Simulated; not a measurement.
# MgAs+ (singlet): one geometry, many settings at distance As1–Mg2 = 4.699 Å

Aim: run MgAs+ (singlet) at one geometry under a spread of methods and options, and see what each costs and gives.

Program: an electronic-structure code, Gaussian basis. Level of theory: the settings change from run to run. These are calculated values, not measurements.

21 further runs of the same task are left out: 12 for a known fault of the program, 6 that didn't finish, 3 set aside as unsound or not needed.

### 1 The geometry

The geometry derives from a PBE0/def2-TZVP stationary point (not a proven minimum). One bond is set to the value named and the two fragments are kept rigid. No spin-orbit coupling is included. The filled d shell of As may be among the frozen orbitals whatever the setting's name suggests; the logs give the count.

2 atoms, charge 1, spin multiplicity 1.

Atoms are counted from 1 here; the program's logs count them from 0.

No contacts short enough for the rule that draws bonds.

### 2 BCCD(T) on RHF/STO-3G

Contents of in.yaml:

```yaml
crystal:
  periodic: [false, false, false]
  atoms:
    - {symbol: As, position_ang: [0.000000, 0.000000, 0.000000]}
    - {symbol: Mg, position_ang: [0.000000, 0.000000, 4.699000]}
basis:
  gaussian: {orbitals: STO-3G}
total_charge: 1
magnetization: {spin_polarized: false}
correlation: {method: bccd_t, electrons: outside_noble_gas}
```

Run with:

```bash
dft run in.yaml --threads 1 --pin off --events-out ev --progress --plain --max-ram 2393MiB
```

What it wrote, shortened:

```text
Functional definition: HF
  name "HF"
  cite "Fock, Z. Phys. 61, 126 (1930) doi:10.1007/BF01340294"
  parent pbe
[...]
250 factors; integrals over basis functions are off by at most 5.9e-5 eV
[...]
mean field -65470.30946661 eV, -2405.9894955283 hartree, gradient 2.9e-6 eV, S^2 0.000000; 12 other end points of the search recorded, 0 dependent functions left out; unrestricted orbitals would lower it
[...]
determinant -65470.30946661 eV, -2405.9894955283 hartree, with singles and doubles -65473.29312781 eV, -2406.0991430548 hartree
determinant -65470.00027165 eV, -2405.9781328232 hartree, with singles and doubles -65473.06700465 eV, -2406.0908331820 hartree
determinant -65468.69385085 eV, -2405.9301227441 hartree, with no singles and doubles
determinant -65468.68486253 eV, -2405.9297924294 hartree, with no singles and doubles
determinant -65470.30946661 eV, -2405.9894955283 hartree, with singles and doubles -65474.56686815 eV, -2406.1459521491 hartree
determinant -65470.00027165 eV, -2405.9781328232 hartree, with singles and doubles -65474.56470562 eV, -2406.1458726778 hartree
[...]
unrestricted determinant -65475.35332782 eV, -2406.1748540089 hartree, S^2 1.9988
19 core orbitals not correlated: weight in the atoms' cores, before any rotation towards them, 1.000 or more for the frozen orbitals, at most 0.000 for the correlated occupied ones
reference -65470.30946661 eV, -2405.9894955283 hartree; 3, 3 occupied and 5, 5 virtual orbitals, 250 factors
second order -2.69348604 eV of doubles, -0.00000000 eV of singles
cycle   1  -1.80041126 eV  change   -7.3e-1 eV  update   1.5e-1
[...]
cycle  31  -4.25689678 eV  change    2.8e-6 eV  update   1.2e-7
perturbative correction -0.00252435 eV, -0.0000927681 hartree
WARN: these amplitudes may be one of several solutions (largest doubles amplitude 0.99, level shift 7.65 eV)
WARN: the method's energy lies above the unrestricted determinant's, so it is not that of the lowest state
Total energy: -65474.56888774 eV, -2406.1460263675 hartree
```

Run time: 2.3 s. Hardware: 1 thread of Intel Xeon Platinum 8488C, shared host.

From the report: correlation -4.2594 eV; largest double amplitude 0.99. The report flags that the cluster equations may have other roots.

### 3 BCCD(T) on RHF/6-31G*

Contents of in.yaml:

```yaml
crystal:
  periodic: [false, false, false]
  atoms:
    - {symbol: As, position_ang: [0.000000, 0.000000, 0.000000]}
    - {symbol: Mg, position_ang: [0.000000, 0.000000, 4.699000]}
basis:
  gaussian: {orbitals: "6-31G*"}
total_charge: 1
magnetization: {spin_polarized: false}
correlation: {method: bccd_t, electrons: valence}
scf: {omitted_lower_state_checks: [cluster_reference]}
```

Launched as before.

What it wrote, shortened:

```text
Functional definition: HF
  name "HF"
  cite "Fock, Z. Phys. 61, 126 (1930) doi:10.1007/BF01340294"
  parent pbe
[...]
468 factors; integrals over basis functions are off by at most 2.7e-4 eV
[...]
mean field -66208.32888736 eV, -2433.1112089934 hartree, gradient 2.8e-6 eV, S^2 0.000000; 9 other end points of the search recorded, 0 dependent functions left out; unrestricted orbitals would lower it
10 core orbitals not correlated: weight in the atoms' cores, before any rotation towards them, 1.000 or more for the frozen orbitals, at most 0.000 for the correlated occupied ones
reference -66208.32888736 eV, -2433.1112089934 hartree; 12, 12 occupied and 32, 32 virtual orbitals, 468 factors
second order -7.13148951 eV of doubles, -0.00000000 eV of singles
cycle   1  -7.00857253 eV  change   -2.8e-1 eV  update   1.5e-1
[...]
cycle  20  -7.96059512 eV  change    1.0e-6 eV  update   4.7e-6
perturbative correction -0.51726541 eV, -0.0190091530 hartree
WARN: these amplitudes may be one of several solutions (largest doubles amplitude 0.57, level shift 1.84 eV)
Total energy: -66216.80674788 eV, -2433.4227646210 hartree
Checks for a lower state left out: cluster_reference
```

Run time: 2.5 s. Hardware: 1 thread of Intel Xeon Platinum 8488C, shared host.

From the report: correlation -8.4779 eV; largest double amplitude 0.57. The report flags that the cluster equations may have other roots.

### 4 MP2 on RHF/def2-TZVP

Contents of in.yaml:

```yaml
crystal:
  periodic: [false, false, false]
  atoms:
    - {symbol: As, position_ang: [0.000000, 0.000000, 0.000000]}
    - {symbol: Mg, position_ang: [0.000000, 0.000000, 4.699000]}
basis:
  gaussian: {orbitals: def2-TZVP}
total_charge: 1
magnetization: {spin_polarized: false}
correlation: {method: mp2, electrons: outside_noble_gas}
```

Same command.

What it wrote, shortened:

```text
Functional definition: HF
  name "HF"
  cite "Fock, Z. Phys. 61, 126 (1930) doi:10.1007/BF01340294"
  parent pbe
[...]
598 factors; integrals over basis functions are off by at most 6.1e-4 eV
[...]
mean field -66216.58924410 eV, -2433.4147715043 hartree, gradient 2.4e-6 eV, S^2 0.000000; 9 other end points of the search recorded, 0 dependent functions left out; unrestricted orbitals would lower it
unrestricted determinant -66219.78787853 eV, -2433.5323191516 hartree, S^2 2.0196
19 core orbitals not correlated: weight in the atoms' cores, before any rotation towards them, 1.000 or more for the frozen orbitals, at most 0.000 for the correlated occupied ones
reference -66216.58924410 eV, -2433.4147715043 hartree; 3, 3 occupied and 58, 58 virtual orbitals, 598 factors
second order -3.09889252 eV of doubles, -0.00000000 eV of singles
WARN: the method's energy lies above the unrestricted determinant's, so it is not that of the lowest state
Total energy: -66219.68813661 eV, -2433.5286537038 hartree
```

It took 3.2 s on 1 thread of Intel Xeon Platinum 8488C, shared host.

The report marks this result as in doubt.

### 5 HF/def2-TZVP

Changes to in.yaml since step 4:

```diff
@@ -9,2 +9,4 @@
 magnetization: {spin_polarized: false}
-correlation: {method: mp2, electrons: outside_noble_gas}
+hamiltonian: {xc: hf}
+scf: {lower_state_search: full}
+output: {forces: true, orbitals: {seedname: orbitals}}
```

Same command.

What it wrote, shortened:

```text
Functional definition: HF
  name "HF"
  cite "Fock, Z. Phys. 61, 126 (1930) doi:10.1007/BF01340294"
  parent pbe
[...]
598 factors; integrals over basis functions are off by at most 6.1e-4 eV
[...]
mean field -66216.58924410 eV, -2433.4147715043 hartree, gradient 1.6e-5 eV, S^2 0.000000; 3 other end points of the search recorded, 0 dependent functions left out
[...]
reference -66216.58924410 eV, -2433.4147715043 hartree; 22, 22 occupied and 58, 58 virtual orbitals, 598 factors
Total energy: -66216.58924410 eV, -2433.4147715043 hartree
Atom 0 at     0.000000     0.000000     0.000000 Å, force     0.000000    -0.000000     0.633445 eV/Å
Atom 1 at     0.000000     0.000000     4.699000 Å, force     0.000000    -0.000000    -0.633445 eV/Å
Dipole moment:     0.000000     0.000000     1.222743 e Å
```

Run time: 1.6 s. Hardware: 1 thread of Intel Xeon Platinum 8488C, shared host.

### 6 HF/def2-SVPD

Contents of in.yaml:

```yaml
crystal:
  periodic: [false, false, false]
  atoms:
    - {symbol: As, position_ang: [0.000000, 0.000000, 0.000000]}
    - {symbol: Mg, position_ang: [0.000000, 0.000000, 4.699000]}
basis:
  gaussian: {orbitals: def2-SVPD, point_charges: [{charge: 0.50, position_ang: [3.477, 0.320, 0.563]}]}
total_charge: 1
magnetization: {spin_polarized: false}
hamiltonian: {xc: hf}
scf: {lower_state_search: off}
output: {orbitals: {seedname: orbitals}}
```

Same command.

What it wrote:

```text
Functional definition: HF
  name "HF"
  cite "Fock, Z. Phys. 61, 126 (1930) doi:10.1007/BF01340294"
  parent pbe
  exchange = exact_x
  correlation = 0
these checks for a lower state are left out or cut short: stability, starts, cluster_reference, orbital_swaps, neighbouring_geometries, increment
517 factors; integrals over basis functions are off by at most 6.8e-4 eV
mean field evaluation 1: about -66199.4905 eV, gradient 2.3e1 eV
mean field evaluation 2: about -66199.4952 eV, gradient 2.3e1 eV
mean field evaluation 4: about -66204.9083 eV, gradient 7.0e0 eV
mean field evaluation 8: about -66205.7814 eV, gradient 3.5e-1 eV
mean field evaluation 16: about -66205.8060 eV, gradient 4.8e-4 eV
mean field -66205.80599218 eV, -2433.0184943055 hartree, gradient 5.7e-6 eV, S^2 0.000000; 0 other end points of the search recorded, 0 dependent functions left out
reference -66205.80599218 eV, -2433.0184943055 hartree; 22, 22 occupied and 37, 37 virtual orbitals, 517 factors
Total energy: -66205.80599218 eV, -2433.0184943055 hartree
Checks for a lower state left out: stability, starts, cluster_reference, orbital_swaps, neighbouring_geometries, increment
```

Wall time 0.39 s (1 thread of Intel Xeon Platinum 8488C, shared host).

### 7 CASCI(8,7)/STO-3G

Contents of in.yaml:

```yaml
crystal:
  periodic: [false, false, false]
  atoms:
    - {symbol: As, position_ang: [0.000000, 0.000000, 0.000000]}
    - {symbol: Mg, position_ang: [0.000000, 0.000000, 4.699000]}
basis:
  gaussian: {orbitals: STO-3G}
total_charge: 1
correlation: {active_space: {window: {electrons: 8, orbitals: 7}, fixed_orbitals: true}}
scf: {lower_state_search: light}
output: {forces: true}
```

Same command.

What it wrote, shortened:

```text
Functional definition: HF
  name "HF"
  cite "Fock, Z. Phys. 61, 126 (1930) doi:10.1007/BF01340294"
  parent pbe
[...]
250 factors; integrals over basis functions are off by at most 5.9e-5 eV
[...]
mean field -65470.30946661 eV, -2405.9894955283 hartree, gradient 2.9e-6 eV, S^2 0.000000; 10 other end points of the search recorded, 0 dependent functions left out
reference -65470.30946661 eV, -2405.9894955283 hartree; 22, 22 occupied and 5, 5 virtual orbitals, 250 factors
state -65474.57625294 eV, -2406.1462970337 hartree
[...]
Total energy: -65474.57625294 eV, -2406.1462970337 hartree
Atom 0 at     0.000000     0.000000     0.000000 Å, force    -0.000000    -0.000000     0.049310 eV/Å
Atom 1 at     0.000000     0.000000     4.699000 Å, force     0.000000     0.000000    -0.049310 eV/Å
Dipole moment:     0.000000     0.000000     3.447396 e Å
```

Run time: 0.57 s. Hardware: 1 thread of Intel Xeon Platinum 8488C, shared host.

From the report: 300 determinants; active occupations 2.00, 2.00, 1.25, 1.00, 1.00, 0.75, 0.00.

### 8 CCSD on RHF/def2-mTZVP

Contents of in.yaml:

```yaml
crystal:
  periodic: [false, false, false]
  atoms:
    - {symbol: As, position_ang: [0.000000, 0.000000, 0.000000]}
    - {symbol: Mg, position_ang: [0.000000, 0.000000, 4.699000]}
basis:
  gaussian: {orbitals: def2-mTZVP}
total_charge: 1
magnetization: {spin_polarized: false}
correlation: {method: ccsd, electrons: outside_noble_gas, diis_vectors: 12}
output: {forces: true}
```

Same command.

What it wrote, shortened:

```text
Functional definition: HF
  name "HF"
  cite "Fock, Z. Phys. 61, 126 (1930) doi:10.1007/BF01340294"
  parent pbe
[...]
519 factors; integrals over basis functions are off by at most 1.1e-4 eV
[...]
mean field -66216.40666602 eV, -2433.4080618837 hartree, gradient 2.8e-6 eV, S^2 0.000000; 13 other end points of the search recorded, 0 dependent functions left out; unrestricted orbitals would lower it
[...]
determinant -66216.40666602 eV, -2433.4080618837 hartree, with singles and doubles -66219.89135365 eV, -2433.5361217922 hartree
determinant -66215.52904016 eV, -2433.3758097283 hartree, with singles and doubles -66218.52898124 eV, -2433.4860555297 hartree
[...]
unrestricted determinant -66219.59603578 eV, -2433.5252690606 hartree, S^2 2.0091
19 core orbitals not correlated: weight in the atoms' cores, before any rotation towards them, 1.000 or more for the frozen orbitals, at most 0.000 for the correlated occupied ones
reference -66216.40666602 eV, -2433.4080618837 hartree; 3, 3 occupied and 28, 28 virtual orbitals, 519 factors
second order -2.62034945 eV of doubles, -0.00000000 eV of singles
cycle   1  -2.85581502 eV  change   -6.1e-1 eV  update   1.6e-1
[...]
cycle  29  -3.89297091 eV  change    1.2e-7 eV  update   5.8e-8
WARN: these amplitudes may be one of several solutions (largest doubles amplitude 0.72, level shift 2.14 eV)
[...]
Total energy: -66220.29963693 eV, -2433.5511259259 hartree
Atom 0 at     0.000000     0.000000     0.000000 Å, force     0.000000    -0.000000     0.299785 eV/Å
Atom 1 at     0.000000     0.000000     4.699000 Å, force    -0.000000     0.000000    -0.299785 eV/Å
Dipole moment:    -0.000000    -0.000000     3.094174 e Å
```

Run time: 12 s. Hardware: 1 thread of Intel Xeon Platinum 8488C, shared host.

From the report: correlation -3.8930 eV; T1 0.164; largest double amplitude 0.72. The report flags that the cluster equations may have other roots.

### 9 CCSD on RHF/cc-pVDZ

Contents of in.yaml:

```yaml
crystal:
  periodic: [false, false, false]
  atoms:
    - {symbol: As, position_ang: [0.000000, 0.000000, 0.000000]}
    - {symbol: Mg, position_ang: [0.000000, 0.000000, 4.699000]}
basis:
  gaussian: {orbitals: cc-pVDZ}
total_charge: 1
magnetization: {spin_polarized: false}
correlation: {method: ccsd, electrons: outside_noble_gas}
```

The command is unchanged.

What it wrote, shortened:

```text
Functional definition: HF
  name "HF"
  cite "Fock, Z. Phys. 61, 126 (1930) doi:10.1007/BF01340294"
  parent pbe
[...]
493 factors; integrals over basis functions are off by at most 2.3e-4 eV
[...]
mean field -66215.81694450 eV, -2433.3863900177 hartree, gradient 1.0e-6 eV, S^2 0.000000; 9 other end points of the search recorded, 0 dependent functions left out; unrestricted orbitals would lower it
determinant -66215.81694450 eV, -2433.3863900177 hartree, with singles and doubles -66219.25789213 eV, -2433.5128425105 hartree
determinant -66214.91914633 eV, -2433.3533965434 hartree, with singles and doubles -66218.08592406 eV, -2433.4697734783 hartree
[...]
unrestricted determinant -66218.95691403 eV, -2433.5017817694 hartree, S^2 2.0097
19 core orbitals not correlated: weight in the atoms' cores, before any rotation towards them, 1.000 or more for the frozen orbitals, at most 0.000 for the correlated occupied ones
reference -66215.81694450 eV, -2433.3863900177 hartree; 3, 3 occupied and 23, 23 virtual orbitals, 493 factors
second order -2.57184657 eV of doubles, -0.00000000 eV of singles
cycle   1  -2.85747313 eV  change   -6.2e-1 eV  update   1.5e-1
[...]
cycle  23  -3.80235122 eV  change    1.2e-6 eV  update   1.6e-6
WARN: the results are in doubt because among natural orbitals full CI differs from the method by -0.135 eV
Total energy: -66219.61929573 eV, -2433.5261238478 hartree
In doubt: among natural orbitals full CI differs from the method by -0.135 eV
```

Wall time 7.5 s (1 thread of Intel Xeon Platinum 8488C, shared host).

From the report: correlation -3.8024 eV; T1 0.146; largest double amplitude 0.65. Mind the lines of doubt at the end of the log.

### 10 BCCD on RHF/cc-pVTZ

Contents of in.yaml:

```yaml
crystal:
  periodic: [false, false, false]
  atoms:
    - {symbol: As, position_ang: [0.000000, 0.000000, 0.000000]}
    - {symbol: Mg, position_ang: [0.000000, 0.000000, 4.699000]}
basis:
  gaussian: {orbitals: cc-pVTZ}
total_charge: 1
magnetization: {spin_polarized: false}
hamiltonian: {pseudopotentials: {relativity: scalar}}
correlation: {method: bccd, electrons: outside_noble_gas}
output: {forces: true}
```

Same command.

What it wrote, shortened:

```text
Functional definition: HF
  name "HF"
  cite "Fock, Z. Phys. 61, 126 (1930) doi:10.1007/BF01340294"
  parent pbe
[...]
478 factors; integrals over basis functions are off by at most 6.0e-4 eV
[...]
mean field -66754.11688268 eV, -2453.1685478731 hartree, gradient 4.3e-6 eV, S^2 0.000000; 11 other end points of the search recorded, 0 dependent functions left out; unrestricted orbitals would lower it
[...]
determinant -66754.11688268 eV, -2453.1685478731 hartree, with singles and doubles -66758.11558468 eV, -2453.3154974612 hartree
determinant -66753.22406726 eV, -2453.1357375113 hartree, with singles and doubles -66756.85750815 eV, -2453.2692640012 hartree
[...]
unrestricted determinant -66757.31828564 eV, -2453.2861972617 hartree, S^2 2.0179
19 core orbitals not correlated: weight in the atoms' cores, before any rotation towards them, 1.000 or more for the frozen orbitals, at most 0.000 for the correlated occupied ones
reference -66754.11688268 eV, -2453.1685478731 hartree; 3, 3 occupied and 55, 55 virtual orbitals, 478 factors
second order -3.11931253 eV of doubles, -0.00000000 eV of singles
cycle   1  -3.43494872 eV  change   -6.6e-1 eV  update   1.6e-1
[...]
cycle  29  -4.33316235 eV  change    2.4e-7 eV  update   1.0e-7
WARN: the results are in doubt because among natural orbitals full CI differs from the method by -0.118 eV
[...]
Total energy: -66758.45004504 eV, -2453.3277886524 hartree
Relativity: scalar
Atom 0 at     0.000000     0.000000     0.000000 Å, force     0.000000     0.000000     0.396108 eV/Å
Atom 1 at     0.000000     0.000000     4.699000 Å, force    -0.000000    -0.000000    -0.396108 eV/Å
Dipole moment:    -0.000000    -0.000000     2.952444 e Å
In doubt: among natural orbitals full CI differs from the method by -0.118 eV
```

Run time: 21 s. Hardware: 1 thread of Intel Xeon Platinum 8488C, shared host.

From the report: correlation -4.3332 eV; largest double amplitude 0.57. Mind the lines of doubt at the end of the log.

### 11 All runs side by side

 † marks a result that the program doubts.

```tsv
level	correlated	functions	energy (eV)	time
BCCD(T) on RHF/STO-3G †	outside noble gas	27	-65474.5689	2.3 s
BCCD(T) on RHF/6-31G* †	valence	54	-66216.8067	2.5 s
MP2 on RHF/def2-TZVP †	outside noble gas	80	-66219.6881	3.2 s
HF/def2-TZVP		80	-66216.5892	1.6 s
HF/def2-SVPD (beside a point charge)		59	-66205.8060	0.39 s
CASCI(8,7)/STO-3G		27	-65474.5763	0.57 s
CCSD on RHF/def2-mTZVP †	outside noble gas	50	-66220.2996	12 s
CCSD on RHF/cc-pVDZ †	outside noble gas	45	-66219.6193	7.5 s
BCCD on RHF/cc-pVTZ (relativity set) †	outside noble gas	77	-66758.4500	21 s
```

### 12 What came out

```
quantity                                         value
    runs                                             9
quickest  HF/def2-SVPD (beside a point charge), 0.39 s
 slowest  BCCD on RHF/cc-pVTZ (relativity set) †, 21 s
```

In words: Total energies in different bases, with other cores or another treatment of relativity can't be set against each other. BCCD on RHF/cc-pVTZ (relativity set) † took 53 times as long as HF/def2-SVPD (beside a point charge); the jobs differ in more than the method.
